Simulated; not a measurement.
# SiNi2: lattice vibrations and screening, part 2 of 3

The task, for SiNi2: tighten the relaxation for response calculations, compute the phonons at Γ and, if it has a gap, its response to an electric field and read the electric field gradients at the nuclei.

DFT PBE, scalar-relativistic, plane waves, PAW. The steps go on from the part before.

## 3. Phonons at the zone centre

input.yaml

```yaml
crystal:
  lattice:
    - [5.0042176551, 0.0, 0.0]
    - [0.0, 3.7388538322, 0.0]
    - [0.0, 0.0, 7.0866295748]
  atoms:
    - { symbol: Si, position: [0.2883148763, 0.75, 0.614219747] }
    - { symbol: Si, position: [0.7116851237, 0.25, 0.385780253] }
    - { symbol: Si, position: [0.2116851237, 0.25, 0.114219747] }
    - { symbol: Si, position: [0.7883148763, 0.75, 0.885780253] }
    - { symbol: Ni, position: [0.9590833417, 0.75, 0.205283113] }
    - { symbol: Ni, position: [0.0409166583, 0.25, 0.794716887] }
    - { symbol: Ni, position: [0.5409166583, 0.25, 0.705283113] }
    - { symbol: Ni, position: [0.4590833417, 0.75, 0.294716887] }
    - { symbol: Ni, position: [0.8293836336, 0.75, 0.5602183656] }
    - { symbol: Ni, position: [0.1706163664, 0.25, 0.4397816344] }
    - { symbol: Ni, position: [0.6706163664, 0.25, 0.0602183656] }
    - { symbol: Ni, position: [0.3293836336, 0.75, 0.9397816344] }
basis:
  ecutwfc: 420
kpoints:
  mp_grid: { grid: [8, 10, 6] }
hamiltonian:
  xc: pbe
scf:
  occupations: { method: fermi_dirac, width: 0.15 }
output:
  eigenvalues: true
phonons:
  method: dfpt
  eigenvectors: true
```

Launch:

```
> dft run input.yaml --threads 4 --pin off --max-ram 10240MiB --backend cpu --events-out ev --progress --plain --runs-dir out
```

Log:

```text
Warning: RAYON_NUM_THREADS=4 ignored (pool sized by the plan → 4); use --threads N
band count auto-derived: 97 (N_el = 160.0; filled up to band 80; 96 by the electrons, moments and atoms)
zone centre: on kpoints.mp_grid the ground state, and the responses unless they are solved on pairs of k-points, stand on 156 of the mesh's 480 k-points, reduced under 2 symmetry operations, with k and −k counted as one. Each operation leaves every solved displacement unchanged or reverses it
Engine: dft, x86_64-unknown-linux-gnu
Pseudopotentials: kind: paw
Pseudopotential: Si, paw, valence charge 4, recommended cutoff 420 eV (normal), Si.paw
Pseudopotential: Ni, paw, valence charge 18, recommended cutoff 420 eV (normal), Ni.paw
Functional definition: PBE
  parameter kappa = 0.804
  parameter beta = 0.06672455060314922
  exchange = pbe_x(kappa = kappa, mu = beta*pi^2/3)
  correlation = pbe_c(beta = beta)
Crystal: 12 atoms, lattice volume = 132.591 Å³
Basis set: ecut = 420 eV, 2599 PW (Γ), exchange–correlation on 72×60×96 points (8 copies of the dense FFT grid, shifted against one another)
Bands: 97, of which v1, the nominal top of the filled ones, is band 80 counted from 1 (79 counted from 0)
Symmetry: 8 space group operations
k-points: 156 of 480 (irreducible under 2 space group operations, time reversal used)
Non-local potential: Si, projectors of the file, l = 0: 2, l = 1: 2, l = 2: 2
Non-local potential: Ni, projectors of the file, l = 0: 3, l = 1: 2, l = 2: 3, l = 3: 1
PAW form: soft (Blöchl's): semilocal exchange-correlation on the pseudo side does not see the compensation charge
PAW one-centre angular grid: Si, 110 points (default); XC on 64 Gauss nodes
PAW one-centre angular grid: Ni, 590 points (default); XC on 64 Gauss nodes
Initial density: superposition of atomic densities (neutral atoms: chi_scale 0, normalization atom), corrected by the library's trained network
Initial wavefunctions: pseudopotential atomic-orbital guess
Functional: x = pbe(κ = 0.804, μ = 0.2195149727645171), c = pbe(β = 0.06672455060314922)
SCF iter   1: F=—  HF=-49267.775085 eV  |F-HF|=—  |Δ(HF+E_count)|=         —  Δρ=8.12e-3  dr2=5.63e-2  ethr=1.77e-3  ⟨swp⟩=5.2  Hψ=53702  notcnv=0  defer=76
preconditioner: auto → Kerker (q_TF=auto, 2.815 Å⁻¹)  [metal: Δε(μ)=0.012 eV  Ē_g=7.394 eV  σ=0.150 eV  W_gap=0.02  n_scr=52 (ndim 8)  ℏωp=31.6 eV  f_vac=0.000  D(μ)=5.23/eV (n_scr^D=44)]
SCF iter   2: F=—  HF=-49267.771006 eV  |F-HF|=—  |Δ(HF+E_count)|=   4.08e-3  Δρ=3.11e-3  dr2=8.86e-3  ethr=3.52e-5  ⟨swp⟩=2.0  Hψ=19147  notcnv=0  defer=81
SCF iter   3: F=—  HF=-49267.770801 eV  |F-HF|=—  |Δ(HF+E_count)|=   2.05e-4  Δρ=6.83e-4  dr2=6.17e-4  ethr=5.54e-6  ⟨swp⟩=1.1  Hψ=14771  notcnv=0  defer=81
SCF iter   4: F=—  HF=-49267.770817 eV  |F-HF|=—  |Δ(HF+E_count)|=   1.62e-5  Δρ=2.05e-4  dr2=4.11e-5  ethr=3.85e-7  ⟨swp⟩=2.6  Hψ=25432  notcnv=0  defer=81
SCF iter   5: F=—  HF=-49267.770819 eV  |F-HF|=—  |Δ(HF+E_count)|=   2.29e-6  Δρ=1.32e-4  dr2=1.46e-5  ethr=2.57e-8  ⟨swp⟩=2.1  Hψ=22155  notcnv=0  defer=81
SCF iter   6: F=—  HF=-49267.770813 eV  |F-HF|=—  |Δ(HF+E_count)|=   5.96e-6  Δρ=4.42e-5  dr2=1.99e-6  ethr=9.14e-9  ⟨swp⟩=2.0  Hψ=20866  notcnv=0  defer=81
SCF iter   7: F=—  HF=-49267.770821 eV  |F-HF|=—  |Δ(HF+E_count)|=   7.43e-6  Δρ=9.74e-6  dr2=1.54e-7  ethr=1.25e-9  ⟨swp⟩=2.1  Hψ=26671  notcnv=0  defer=81
SCF iter   8: F=—  HF=-49267.770821 eV  |F-HF|=—  |Δ(HF+E_count)|=   2.93e-8  Δρ=1.99e-6  dr2=4.15e-9  ethr=9.65e-11  ⟨swp⟩=2.6  Hψ=26244  notcnv=0  defer=81
SCF iter   9: F=—  HF=-49267.770821 eV  |F-HF|=—  |Δ(HF+E_count)|=  7.28e-10  Δρ=6.09e-7  dr2=3.93e-10  ethr=2.60e-12  ⟨swp⟩=2.1  Hψ=23064  notcnv=0  defer=81
SCF iter  10: F=—  HF=-49267.770821 eV  |F-HF|=—  |Δ(HF+E_count)|=  6.55e-11  Δρ=1.34e-7  dr2=1.82e-11  ethr=1.00e-12  ⟨swp⟩=1.0  Hψ=14753  notcnv=0  defer=81
SCF iter  11: F=-49267.770821 eV  HF=-49267.770821 eV  |F-HF|=7.28e-12  |Δ(HF+E_count)|=  7.28e-12  Δρ=5.34e-8  dr2=2.56e-12  ethr=1.00e-12  ⟨swp⟩=10.5  Hψ=78797  notcnv=0
SCF 1 converged in 11 iterations: F = -49267.770821 eV  dr2 = 2.56e-12
DFPT response loops at Γ: preconditioner auto → Kerker (q_TF=auto, 2.815 Å⁻¹) (partly filled bands, converged f_vac=0.000); β = 1.00, the filter's whole step (`scf.mixing.beta` (0.50) is not read by the response loops under this deck's `scf.mixing.preconditioner`; to damp them name `kerker` or `kerker_dos`, under which they read `scf.mixing.beta`, and type it under 1.00, their step now; both keys bind the ground state too); Broyden in place of MSR1
SCF converged after 11 iterations
Free energy (F): -49267.770821 eV
Harris-Foulkes:  -49267.770821 eV  (|F-HF|=7.28e-12)
Internal energy: -49267.377851 eV  (E = F + TS)
E sigma→0 (E₀):  -49267.574336 eV
Entropy (-TS):   -0.392970 eV (-32.747 meV/atom)
Fermi energy:    16.968714 eV
--- Per-component energies (eV) ---
  E_band       = -2330.163633
  E_kinetic    = 2454.460867
  E_local      = -31882.603369  (includes V_loc(G=0)·N_el)
  E_nonlocal   = 5196.969777
  E_hartree    = 13612.019989
  E_xc         = -910.654071
  E_vxc        = -1077.609083  (∫ρ·V_xc dr)
  E_paw        = -15106.368328  (= ΣΔE_a)
  E_vpaw       = -4245.425850  (= ΣTr[D̂ρ^β])
  E_aug_tail   = 0.004069  (compensation charges beyond the density's cutoff)
  E_ewald      = -22631.206785
  E_smearing   = -0.392970  (= −TS)
  E_closure    = 0.000000  (closes the sum)
  Σ components = -49267.770821   (vs F -49267.770821, Δ=0.00e0)
--- Band table (eV; the first three rows and the last of 156) ---
  k-point 0: bands = ["-86.5718", "-86.5713", "-86.5671", "-86.5671", "-86.4351", "-86.4347", "-86.4283", "-86.4282", "-47.0436", "-47.0409", "-47.0399", "-47.0355", "-47.0023", "-46.9912", "-46.9771", "-46.9677", "-46.9462", "-46.9441", "-46.9204", "-46.9181", "-46.9089", "-46.9078", "-46.9059", "-46.9052", "-46.8643", "-46.8596", "-46.8189", "-46.8189", "-46.7892", "-46.7824", "-46.7575", "-46.7563", "4.3765", "6.9285", "6.9901", "8.8145", "10.3966", "10.8573", "11.6020", "11.9580", "12.2634", "12.3970", "12.5966", "12.6420", "12.8687", "12.9248", "13.0943", "13.2162", "13.5379", "13.6132", "13.7071", "13.7865", "13.8556", "13.8971", "14.2793", "14.3977", "14.4335", "14.5756", "14.6627", "14.7593", "14.8365", "14.8626", "15.0393", "15.0838", "15.0949", "15.1396", "15.1408", "15.2664", "15.3724", "15.3842", "15.4202", "15.6139", "15.6450", "15.7497", "15.7915", "15.8867", "16.0324", "16.0597", "16.3762", "16.7744", "17.6366", "17.8557", "18.7593", "19.2262", "19.4096", "19.8338", "20.4777", "20.4842", "21.1071", "21.4969", "22.0234", "22.1493", "23.1184", "23.2090", "23.4020", "24.6061", "24.7291"]
  k-point 1: bands = ["-86.5718", "-86.5714", "-86.5671", "-86.5671", "-86.4351", "-86.4347", "-86.4283", "-86.4282", "-47.0435", "-47.0416", "-47.0391", "-47.0356", "-47.0018", "-46.9924", "-46.9760", "-46.9682", "-46.9461", "-46.9442", "-46.9202", "-46.9183", "-46.9089", "-46.9079", "-46.9058", "-46.9053", "-46.8640", "-46.8600", "-46.8189", "-46.8189", "-46.7887", "-46.7828", "-46.7574", "-46.7564", "4.4564", "6.2451", "7.6794", "8.8201", "10.4303", "10.9172", "11.4053", "11.9202", "12.2614", "12.2942", "12.6475", "12.8076", "12.8445", "12.9056", "13.0509", "13.2662", "13.5158", "13.5926", "13.6019", "13.7338", "13.9069", "14.0372", "14.2338", "14.3552", "14.3627", "14.5268", "14.7640", "14.7784", "14.8045", "14.8206", "15.0628", "15.1033", "15.1242", "15.1994", "15.2373", "15.2619", "15.3594", "15.4134", "15.4351", "15.6314", "15.6420", "15.7396", "15.8185", "15.8677", "16.0223", "16.2296", "16.3059", "16.7348", "17.5578", "17.7823", "18.2112", "18.7291", "20.1673", "20.4275", "20.4822", "20.4830", "20.9779", "21.5053", "21.7935", "22.4256", "23.1134", "23.3295", "23.4164", "24.5001", "24.5589"]
  k-point 2: bands = ["-86.5717", "-86.5715", "-86.5671", "-86.5671", "-86.4350", "-86.4348", "-86.4283", "-86.4282", "-47.0433", "-47.0424", "-47.0379", "-47.0361", "-47.0002", "-46.9950", "-46.9737", "-46.9694", "-46.9458", "-46.9447", "-46.9197", "-46.9186", "-46.9087", "-46.9081", "-46.9057", "-46.9053", "-46.8631", "-46.8608", "-46.8189", "-46.8189", "-46.7874", "-46.7840", "-46.7572", "-46.7566", "4.6938", "5.6065", "8.2912", "8.8054", "10.5258", "11.0431", "11.1173", "11.7400", "12.1952", "12.3835", "12.5485", "12.6853", "12.9767", "13.0137", "13.0572", "13.3482", "13.4070", "13.4918", "13.5352", "13.6546", "13.9786", "14.1432", "14.2352", "14.2929", "14.3800", "14.4806", "14.7417", "14.7739", "14.8688", "14.8819", "15.0531", "15.0840", "15.1346", "15.2466", "15.3087", "15.3103", "15.3622", "15.4950", "15.4967", "15.6311", "15.6974", "15.7151", "15.8277", "15.9870", "16.0358", "16.1267", "16.6132", "16.6559", "16.8391", "17.9193", "18.1003", "18.2635", "20.0887", "20.1670", "20.8554", "21.0873", "21.1237", "21.5120", "21.9097", "23.1095", "23.2004", "23.3582", "23.7165", "23.9887", "24.3424"]
  k-point 155: bands = ["-86.5692", "-86.5692", "-86.5692", "-86.5692", "-86.4317", "-86.4317", "-86.4317", "-86.4317", "-47.0405", "-47.0405", "-47.0405", "-47.0405", "-46.9870", "-46.9870", "-46.9870", "-46.9870", "-46.9408", "-46.9408", "-46.9408", "-46.9408", "-46.8971", "-46.8971", "-46.8971", "-46.8971", "-46.8376", "-46.8376", "-46.8376", "-46.8376", "-46.7737", "-46.7737", "-46.7737", "-46.7737", "7.8271", "7.8271", "7.8271", "7.8271", "9.9211", "9.9211", "9.9211", "9.9211", "12.6084", "12.6084", "12.6084", "12.6084", "13.0514", "13.0514", "13.0514", "13.0514", "13.6298", "13.6298", "13.6298", "13.6298", "14.0494", "14.0494", "14.0494", "14.0494", "14.4372", "14.4372", "14.4372", "14.4372", "14.8211", "14.8211", "14.8211", "14.8211", "15.0364", "15.0364", "15.0364", "15.0364", "15.2607", "15.2607", "15.2607", "15.2607", "15.5619", "15.5619", "15.5619", "15.5619", "16.2709", "16.2709", "16.2709", "16.2709", "17.4585", "17.4585", "17.4585", "17.4585", "19.5202", "19.5202", "19.5202", "19.5202", "22.2816", "22.2816", "22.2816", "22.2816", "23.7177", "23.7177", "23.7177", "23.7177", "26.8678"]
--- Phonons (Γ-DFPT): 9 representative perturbations + reference, on 156 of 480 k-points (Σ response iterations 35) ---
  k mesh reduced under 2 symmetry operations, with k and −k counted as one. Each operation leaves every solved displacement unchanged or reverses it
  ASR residual: 8.369e-4 → 0.000e0 eV/Å²; symmetrization residual: 3.313e-6 eV/Å²
  ASR residual per site (eV/Å²): 1.84e-5 1.84e-5 1.84e-5 1.84e-5 8.37e-4 8.37e-4 8.37e-4 8.37e-4 7.46e-4 7.46e-4 7.46e-4 7.46e-4
  Γ frequencies (cm⁻¹): 0.00 0.00 0.00 101.24 105.43 117.60 142.11 142.18 152.35 155.35 164.76 166.45 184.93 187.67 190.05 190.53 194.77 206.06 210.44 217.34 222.61 225.27 254.89 263.41 265.40 268.79 292.05 302.01 363.94 364.44 365.35 367.20 367.51 370.27 373.19 377.01
  non-analytic LO–TO correction: not included (Born effective charges unavailable; polar crystals: no LO–TO splitting at Γ)
```

It took 6.3 min on 4 threads of Intel Xeon 6975P-C (Granite Rapids), shared host; peak memory 5.8 GiB.

Optical levels at the zone centre, without the three acoustic modes (i: imaginary):

```
cm⁻¹   meV  modes
 101  12.6      1
 105  13.1      1
 118  14.6      1
 142  17.6      1
 142  17.6      1
 152  18.9      1
 155  19.3      1
 165  20.4      1
 166  20.6      1
 185  22.9      1
 188  23.3      1
 190  23.6      1
 191  23.6      1
 195  24.1      1
 206  25.5      1
 210  26.1      1
 217  26.9      1
 223  27.6      1
 225  27.9      1
 255  31.6      1
 263  32.7      1
 265  32.9      1
 269  33.3      1
 292  36.2      1
 302  37.4      1
 364  45.1      1
 364  45.2      1
 365  45.3      1
 367  45.5      1
 368  45.6      1
 370  45.9      1
 373  46.3      1
 377  46.7      1
```

Displacements in the lowest optical mode (101 cm⁻¹), eigenvector over the root of the mass, scaled so that the longest move is 1.

```
atom     x      y     z
 Si1  0.00   0.81  0.00
 Si2  0.00   0.81  0.00
 Si3  0.00  -0.81  0.00
 Si4  0.00  -0.81  0.00
 Ni5  0.00  -0.94  0.00
 Ni6  0.00  -0.94  0.00
 Ni7  0.00   0.94  0.00
 Ni8  0.00   0.94  0.00
 Ni9  0.00   1.00  0.00
Ni10  0.00   1.00  0.00
Ni11  0.00  -1.00  0.00
Ni12  0.00  -1.00  0.00
```

Displacements in the highest mode (377 cm⁻¹), eigenvector over the root of the mass, scaled so that the longest move is 1.

```
atom     x      y     z
 Si1  0.00  -1.00  0.00
 Si2  0.00   1.00  0.00
 Si3  0.00   1.00  0.00
 Si4  0.00  -1.00  0.00
 Ni5  0.00  -0.28  0.00
 Ni6  0.00   0.28  0.00
 Ni7  0.00   0.28  0.00
 Ni8  0.00  -0.28  0.00
 Ni9  0.00  -0.34  0.00
Ni10  0.00   0.34  0.00
Ni11  0.00   0.34  0.00
Ni12  0.00  -0.34  0.00
```

[end of part 2 of 3]
